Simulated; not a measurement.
# Si: energy landscapes, part 2 of 2

The task, for Si: map the energy of atom 1 (Si) over a plane and see what random moves of the atoms cost.

DFT LDA, scalar-relativistic, plane waves, PAW. Earlier steps stand in the parts before.

## (14) At rms move = 0.251 Å

Contents of input.yaml:

```yaml
crystal:
  lattice:
    - [-0.0256165678, 0.1361051148, -5.0461194204]
    - [4.8956859567, -0.0504827444, 0.0270445389]
    - [-2.4041236392, -4.3402458051, 0.1109187951]
  atoms:
    - { symbol: Si, position: [0.4832252842, -0.0195235962, 0.4813770825] }
    - { symbol: Si, position: [0.0122824449, -0.0015611017, 0.4925802406] }
    - { symbol: Si, position: [0.509865225, 0.5448350106, 0.544179929] }
    - { symbol: Si, position: [-0.00839068, 0.5269636028, 0.5082550372] }
    - { symbol: Si, position: [0.4841415283, 0.0618819829, 0.0117580935] }
    - { symbol: Si, position: [-0.0025906963, 0.0313876648, 0.0379106632] }
    - { symbol: Si, position: [0.5017692664, 0.4534613563, -0.0013010846] }
    - { symbol: Si, position: [0.0196976274, 0.4025550806, -0.0747599613] }
basis:
  ecutwfc: 420
kpoints:
  mp_grid: { grid: [12, 12, 12] }
hamiltonian:
  xc: lda
scf:
  occupations: { method: gaussian, width: 0.15 }
output:
  forces: true
  stress: true
  eigenvalues: true
```

Launch:

```
$ dft run input.yaml --threads 2 --pin off --max-ram 5120MiB --backend cpu --events-out ev --progress --plain --runs-dir out
```

Log (excerpt; [...] marks lines left out):

```text
Warning: RAYON_NUM_THREADS=2 ignored (pool sized by the plan → 2); use --threads N
[...]
Pseudopotentials: kind: paw
Pseudopotential: Si, paw, valence charge 4, recommended cutoff 420 eV (normal), Si.paw
Functional definition: SPW92
[...]
Crystal: 8 atoms, lattice volume = 107.749 Å³
Basis set: ecut = 420 eV, 2129 PW (Γ)
Bands: 24, of which v1, the nominal top of the filled ones, is band 16 counted from 1 (15 counted from 0)
Symmetry: 1 space group operations
Space group: P1 (ITA 1), of the structure as read, at distance tolerance 4.8e-5 Å
k-points: 868 of 1728 (time reversal used)
[...]
SCF iter   1: F=—  HF=-4864.286587 eV  |F-HF|=—  |Δ(HF+E_count)|=         —  Δρ=5.81e-3  dr2=3.18e-2  ethr=1.77e-3  ⟨swp⟩=8.1  Hψ=131096  notcnv=0
[...]
SCF iter   6: F=-4864.275123 eV  HF=-4864.275123 eV  |F-HF|=1.65e-9  |Δ(HF+E_count)|=  3.54e-10  Δρ=1.62e-6  dr2=3.72e-9  ethr=3.13e-10  ⟨swp⟩=9.0  Hψ=95471  notcnv=0
[...]
SCF converged after 6 iterations
Free energy (F): -4864.275123 eV
[...]
E sigma→0 (E₀):  -4864.257060 eV
Entropy (-TS):   -0.036125 eV (-4.516 meV/atom)
Fermi energy:    11.129737 eV
[...]
--- Forces (eV/Å), atoms counted from 1 ---
  atom   1  Si     1.01361477     0.93967047    -0.61804558
  atom   2  Si    -1.37692712     2.61667879     0.66396736
  atom   3  Si    -1.19186751    -0.25158605    -0.00665062
  atom   4  Si     0.21986524    -0.20879039    -0.05184613
  atom   5  Si    -7.45646079    -0.44418565    -0.18347912
  atom   6  Si    -2.94505881     0.11768939     0.49987895
  atom   7  Si     7.53550142    -0.03988397    -0.62522719
  atom   8  Si     4.20133500    -2.72959311     0.32139777
[...]
--- Stress (GPa, compression-positive) ---
       45.825563       0.526738      -1.645165
        0.526738      22.147381       2.238924
       -1.645165       2.238924       1.237552
  P = ⅓ Tr σ = 23.0702 GPa (230.702 kbar)
--- Band table (eV; the first three rows and the last of 868) ---
[... band rows left out ...]
[...]
```

It took 27 s on 2 threads of AMD EPYC 9R45 (Zen 5), shared host; peak memory 1.9 GiB.

## (15) At rms move = 0.264 Å

Contents of input.yaml:

```yaml
crystal:
  lattice:
    - [0.0, 0.0, -4.9415224119]
    - [5.2169828544, 1.0e-10, 0.0]
    - [-2.6084914272, -4.5180396831, 0.0]
  atoms:
    - { symbol: Si, position: [0.4546515763, 0.0844784281, 0.5649618302] }
    - { symbol: Si, position: [-0.0140423362, 0.0256905844, 0.5297997028] }
    - { symbol: Si, position: [0.5367948244, 0.480273842, 0.4751597782] }
    - { symbol: Si, position: [-0.0032726718, 0.4908199303, 0.5062558959] }
    - { symbol: Si, position: [0.5004775911, -0.0294684024, -0.0131721829] }
    - { symbol: Si, position: [0.0353191098, 0.0079474776, -0.0227296358] }
    - { symbol: Si, position: [0.5200849947, 0.492976654, -0.0533774005] }
    - { symbol: Si, position: [-0.0300130882, 0.4472814861, 0.013102012] }
basis:
  ecutwfc: 420
kpoints:
  mp_grid: { grid: [12, 12, 12] }
hamiltonian:
  xc: lda
scf:
  occupations: { method: gaussian, width: 0.15 }
output:
  forces: true
  stress: true
  eigenvalues: true
```

Launch:

```
$ dft run input.yaml --threads 2 --pin off --max-ram 5120MiB --backend cpu --events-out ev --progress --plain --runs-dir out
```

Log (excerpt; [...] marks lines left out):

```text
Warning: RAYON_NUM_THREADS=2 ignored (pool sized by the plan → 2); use --threads N
[...]
[... 3 set-up lines as earlier in the session ...]
[...]
Crystal: 8 atoms, lattice volume = 116.474 Å³
Basis set: ecut = 420 eV, 2279 PW (Γ)
Bands: 24, of which v1, the nominal top of the filled ones, is band 16 counted from 1 (15 counted from 0)
[... 1 set-up line as earlier in the session ...]
Space group: P1 (ITA 1), of the structure as read, at distance tolerance 4.9e-5 Å
k-points: 868 of 1728 (time reversal used)
[...]
SCF iter   1: F=—  HF=-4865.541947 eV  |F-HF|=—  |Δ(HF+E_count)|=         —  Δρ=5.46e-3  dr2=3.34e-2  ethr=1.77e-3  ⟨swp⟩=7.4  Hψ=125548  notcnv=0
[...]
SCF iter   6: F=-4865.529884 eV  HF=-4865.529884 eV  |F-HF|=7.72e-9  |Δ(HF+E_count)|=   1.62e-9  Δρ=2.41e-6  dr2=1.28e-8  ethr=3.13e-10  ⟨swp⟩=9.1  Hψ=99454  notcnv=0
[...]
SCF converged after 6 iterations
Free energy (F): -4865.529884 eV
[...]
E sigma→0 (E₀):  -4865.512526 eV
Entropy (-TS):   -0.034715 eV (-4.339 meV/atom)
Fermi energy:    10.125641 eV
[...]
--- Forces (eV/Å), atoms counted from 1 ---
  atom   1  Si    -2.93475489     3.17921287    -0.44012027
  atom   2  Si    -0.32428701     1.86853539     0.54817927
  atom   3  Si     1.18879664     0.95896718     1.46794348
  atom   4  Si     0.35140613    -0.42348442    -1.31233521
  atom   5  Si     0.03993736    -0.42776291    -0.91627256
  atom   6  Si    -2.26547336    -0.42875471     1.02261656
  atom   7  Si     1.51996815    -3.86505961     0.72757450
  atom   8  Si     2.42440783    -0.86163148    -1.09760001
[...]
--- Stress (GPa, compression-positive) ---
       12.630374      -2.863728      -0.048932
       -2.863728      11.707060       1.382531
       -0.048932       1.382531       6.816964
  P = ⅓ Tr σ = 10.3848 GPa (103.848 kbar)
--- Band table (eV; the first three rows and the last of 868) ---
[... band rows left out ...]
[...]
```

Run time: 28 s. Hardware: 2 threads of AMD EPYC 9R45 (Zen 5), shared host; peak memory 2 GiB.

## (16) At rms move = 0.101 Å

Contents of input.yaml:

```yaml
crystal:
  lattice:
    - [-0.2293999736, 0.0938301082, -5.0011084931]
    - [5.2175028173, 0.4434099856, 0.2421876558]
    - [-2.9927557204, -5.1746984249, -0.0353048509]
  atoms:
    - { symbol: Si, position: [0.4919179793, -0.0030201296, 0.4970919545] }
    - { symbol: Si, position: [-0.002623993, -0.0006335892, 0.5046032394] }
    - { symbol: Si, position: [0.4922268743, 0.4730125594, 0.4927836135] }
    - { symbol: Si, position: [0.0041485383, 0.5219539817, 0.4992188576] }
    - { symbol: Si, position: [0.5089069574, 0.011107543, -0.0033710762] }
    - { symbol: Si, position: [-0.0219054854, 0.0195642198, 0.0149710669] }
    - { symbol: Si, position: [0.5174941923, 0.4875427114, 0.0059386925] }
    - { symbol: Si, position: [0.0098349369, 0.4904727036, -0.0112363482] }
basis:
  ecutwfc: 420
kpoints:
  mp_grid: { grid: [12, 12, 12] }
hamiltonian:
  xc: lda
scf:
  occupations: { method: gaussian, width: 0.15 }
output:
  forces: true
  stress: true
  eigenvalues: true
```

Launch:

```
$ dft run input.yaml --threads 2 --pin off --max-ram 5120MiB --backend cpu --events-out ev --progress --plain --runs-dir out
```

Log (excerpt; [...] marks lines left out):

```text
Warning: RAYON_NUM_THREADS=2 ignored (pool sized by the plan → 2); use --threads N
[...]
[... 3 set-up lines as earlier in the session ...]
[...]
Crystal: 8 atoms, lattice volume = 128.054 Å³
Basis set: ecut = 420 eV, 2503 PW (Γ)
Bands: 24, of which v1, the nominal top of the filled ones, is band 16 counted from 1 (15 counted from 0)
[... 1 set-up line as earlier in the session ...]
Space group: P1 (ITA 1), of the structure as read, at distance tolerance 5.0e-5 Å
k-points: 868 of 1728 (time reversal used)
[...]
SCF iter   1: F=—  HF=-4866.513075 eV  |F-HF|=—  |Δ(HF+E_count)|=         —  Δρ=4.38e-3  dr2=2.13e-2  ethr=1.77e-3  ⟨swp⟩=8.3  Hψ=127487  notcnv=0  defer=1
[...]
SCF iter   6: F=-4866.505222 eV  HF=-4866.505222 eV  |F-HF|=4.57e-10  |Δ(HF+E_count)|=   5.07e-9  Δρ=1.01e-6  dr2=1.35e-9  ethr=2.74e-10  ⟨swp⟩=6.9  Hψ=101351  notcnv=0
[...]
SCF converged after 6 iterations
Free energy (F): -4866.505222 eV
[...]
E sigma→0 (E₀):  -4866.485033 eV
Entropy (-TS):   -0.040377 eV (-5.047 meV/atom)
Fermi energy:    8.872295 eV
[...]
--- Forces (eV/Å), atoms counted from 1 ---
  atom   1  Si    -0.13520634     0.06610284    -0.17945286
  atom   2  Si     0.06925756     0.10680323     0.06479449
  atom   3  Si     0.23433940    -0.22959719    -0.17812623
  atom   4  Si    -0.14977524    -0.07271254     0.18546750
  atom   5  Si    -0.31618396     0.19398780     0.83217056
  atom   6  Si    -0.31485586     0.01566227    -0.95324471
  atom   7  Si     0.39433077    -0.05246873     0.31989712
  atom   8  Si     0.21809534    -0.02778217    -0.09151324
[...]
--- Stress (GPa, compression-positive) ---
       -5.166025      -0.362144      -5.690677
       -0.362144      -7.902825       2.793751
       -5.690677       2.793751      -4.202266
  P = ⅓ Tr σ = -5.7570 GPa (-57.570 kbar)
--- Band table (eV; the first three rows and the last of 868) ---
[... band rows left out ...]
[...]
```

Wall time 32 s (2 threads of AMD EPYC 9R45 (Zen 5), shared host); peak memory 2.2 GiB.

## (17) At rms move = 0.065 Å

Contents of input.yaml:

```yaml
crystal:
  lattice:
    - [0.0226211509, 0.0712583003, -4.9150738333]
    - [5.1171835839, 0.1622062587, -0.0238821454]
    - [-2.6990665326, -4.8203028387, 0.0770926194]
  atoms:
    - { symbol: Si, position: [0.4904157212, -0.0019989498, 0.4977397703] }
    - { symbol: Si, position: [0.0026041033, -0.0014001624, 0.4920762331] }
    - { symbol: Si, position: [0.4958048551, 0.4863461331, 0.4819209681] }
    - { symbol: Si, position: [0.0070769442, 0.5125701174, 0.5190735075] }
    - { symbol: Si, position: [0.5041203914, 0.0104561905, 0.0083926285] }
    - { symbol: Si, position: [-0.0017427363, 0.0074640819, 0.0029133868] }
    - { symbol: Si, position: [0.504766207, 0.4812668145, -0.0081362059] }
    - { symbol: Si, position: [-0.0030454859, 0.5052957748, 0.0060197117] }
basis:
  ecutwfc: 420
kpoints:
  mp_grid: { grid: [12, 12, 12] }
hamiltonian:
  xc: lda
scf:
  occupations: { method: gaussian, width: 0.15 }
output:
  forces: true
  stress: true
  eigenvalues: true
```

Launch:

```
$ dft run input.yaml --threads 2 --pin off --max-ram 5120MiB --backend cpu --events-out ev --progress --plain --runs-dir out
```

Log (excerpt; [...] marks lines left out):

```text
[...]
SCF converged after 6 iterations
Free energy (F): -4867.247128 eV
[...]
E sigma→0 (E₀):  -4867.230961 eV
Entropy (-TS):   -0.032336 eV (-4.042 meV/atom)
Fermi energy:    9.831094 eV
[...]
--- Forces (eV/Å), atoms counted from 1 ---
  atom   1  Si    -0.11772872    -0.02073569    -0.45457851
  atom   2  Si    -0.03108964     0.04112603     0.38143366
  atom   3  Si     0.22684975    -0.29282141    -0.36171554
  atom   4  Si    -0.01623474    -0.00361380     0.38747866
  atom   5  Si    -0.48104573     0.17488208     0.20853972
  atom   6  Si    -0.08159065     0.05655575    -0.18306468
  atom   7  Si     0.47852315     0.01163427     0.25690888
  atom   8  Si     0.02230938     0.03297522    -0.23500735
[...]
--- Stress (GPa, compression-positive) ---
        0.851563      -1.100443       0.527391
       -1.100443      -3.602747       1.759807
        0.527391       1.759807      -0.515012
  P = ⅓ Tr σ = -1.0887 GPa (-10.887 kbar)
--- Band table (eV; the first three rows and the last of 868) ---
  k-point 0: bands = ["-4.1427", "0.7911", "1.4868", "1.9832", "2.7978", "2.9180", "2.9745", "3.1290", "3.4810", "6.7386", "6.8513", "7.2152", "7.3705", "7.3914", "7.6663", "7.7943", "8.3179", "8.9338", "11.1910", "11.3363", "11.7093", "13.0868", "15.0953", "15.2603"]
[...]
```

It took 29 s on 2 threads of AMD EPYC 9R45 (Zen 5), shared host; peak memory 2.1 GiB.

## (18) Point rms move = 0.164 Å

Contents of input.yaml:

```yaml
crystal:
  lattice:
    - [0.0516062945, -0.0714332442, -4.9477322954]
    - [5.164325901, 0.0238376849, -0.054483038]
    - [-2.6028069911, -4.5275822226, -0.0380699792]
  atoms:
    - { symbol: Si, position: [0.5089645937, 0.0046913352, 0.4817458768] }
    - { symbol: Si, position: [0.0208753578, -0.0083584617, 0.4835489627] }
    - { symbol: Si, position: [0.5211953325, 0.4912210679, 0.5303536746] }
    - { symbol: Si, position: [-0.0376256186, 0.5245850609, 0.5258933095] }
    - { symbol: Si, position: [0.4926599369, -0.0043017439, -0.0030460012] }
    - { symbol: Si, position: [-0.0126894234, -0.0326625759, -0.023590981] }
    - { symbol: Si, position: [0.5234672866, 0.5180882572, -0.0182909302] }
    - { symbol: Si, position: [-0.0168474655, 0.5067370604, 0.0233860888] }
basis:
  ecutwfc: 420
kpoints:
  mp_grid: { grid: [12, 12, 12] }
hamiltonian:
  xc: lda
scf:
  occupations: { method: gaussian, width: 0.15 }
output:
  forces: true
  stress: true
  eigenvalues: true
```

Launch:

```
$ dft run input.yaml --threads 2 --pin off --max-ram 5120MiB --backend cpu --events-out ev --progress --plain --runs-dir out
```

Log (excerpt; [...] marks lines left out):

```text
[...]
SCF converged after 6 iterations
Free energy (F): -4866.437112 eV
[...]
E sigma→0 (E₀):  -4866.419633 eV
Entropy (-TS):   -0.034958 eV (-4.370 meV/atom)
Fermi energy:    10.271361 eV
[...]
--- Forces (eV/Å), atoms counted from 1 ---
  atom   1  Si    -0.88440473    -0.28672494     0.00218242
  atom   2  Si     0.48732319    -0.41164238     0.29322376
  atom   3  Si     0.89262091     1.42753212     2.38226655
  atom   4  Si    -0.43957065     1.08948819    -2.49845864
  atom   5  Si     1.04809929    -0.05231862     0.30813108
  atom   6  Si     1.00682903    -0.85288002    -0.50488769
  atom   7  Si    -1.28268671    -1.08303667     1.43584060
  atom   8  Si    -0.82820141     0.16957929    -1.41825728
[...]
--- Stress (GPa, compression-positive) ---
        6.254618      -0.108491       1.531121
       -0.108491       7.745852      -1.597391
        1.531121      -1.597391       5.396029
  P = ⅓ Tr σ = 6.4655 GPa (64.655 kbar)
--- Band table (eV; the first three rows and the last of 868) ---
  k-point 0: bands = ["-4.1730", "0.5831", "1.9170", "2.2904", "2.4592", "3.1342", "3.4714", "3.5680", "3.7631", "6.6968", "6.9512", "7.1447", "8.0863", "8.2519", "8.2837", "8.4217", "8.5777", "8.7030", "11.4735", "11.6642", "11.7402", "15.2493", "15.5635", "15.7009"]
[...]
```

It took 28 s on 2 threads of AMD EPYC 9R45 (Zen 5), shared host; peak memory 2 GiB.

## (19) All points together

Collected from the runs (energy zero: the undisturbed cell):

```tsv
rms move (Å)	ΔE (meV/atom)	largest force (eV/Å)	shortest distance (Å)	pressure (GPa)
0.000	0.0	0.00	2.47	0.0
0.065	21.8	0.55	2.40	-1.1
0.101	114.5	1.00	2.35	-5.8
0.164	123.0	2.92	2.19	6.5
0.251	393.3	7.56	1.95	23.1
0.264	236.4	4.35	2.09	10.4
```

## (20) What came out

The summary covers parts 1 to 2.

| quantity | value |
| --- | --- |
| highest point (energy map of one atom) | 2.336 eV/cell at (p, q) = (0.000, -0.600) |
| lowest point away from the origin (energy map of one atom) | 0.190 eV/cell at (-0.300, 0.000) |
| costliest cell (random displacements) | 393.3 meV/atom at an rms move of 0.251 Å |

In words: Energy map of one atom: no computed point lies below the origin. Read as harmonic, the points at ±0.300 Å give force constants of 4.23 eV/Å² along p and 8.34 eV/Å² along q: the atom moves more easily along p. Random displacements: the cost runs from 21.8 to 393.3 meV/atom. Energy over the square of the rms move lies between 3.4 and 11.3 eV/Å² per atom; a harmonic solid under isotropic random moves would keep it roughly constant, while strain and close contacts change it.
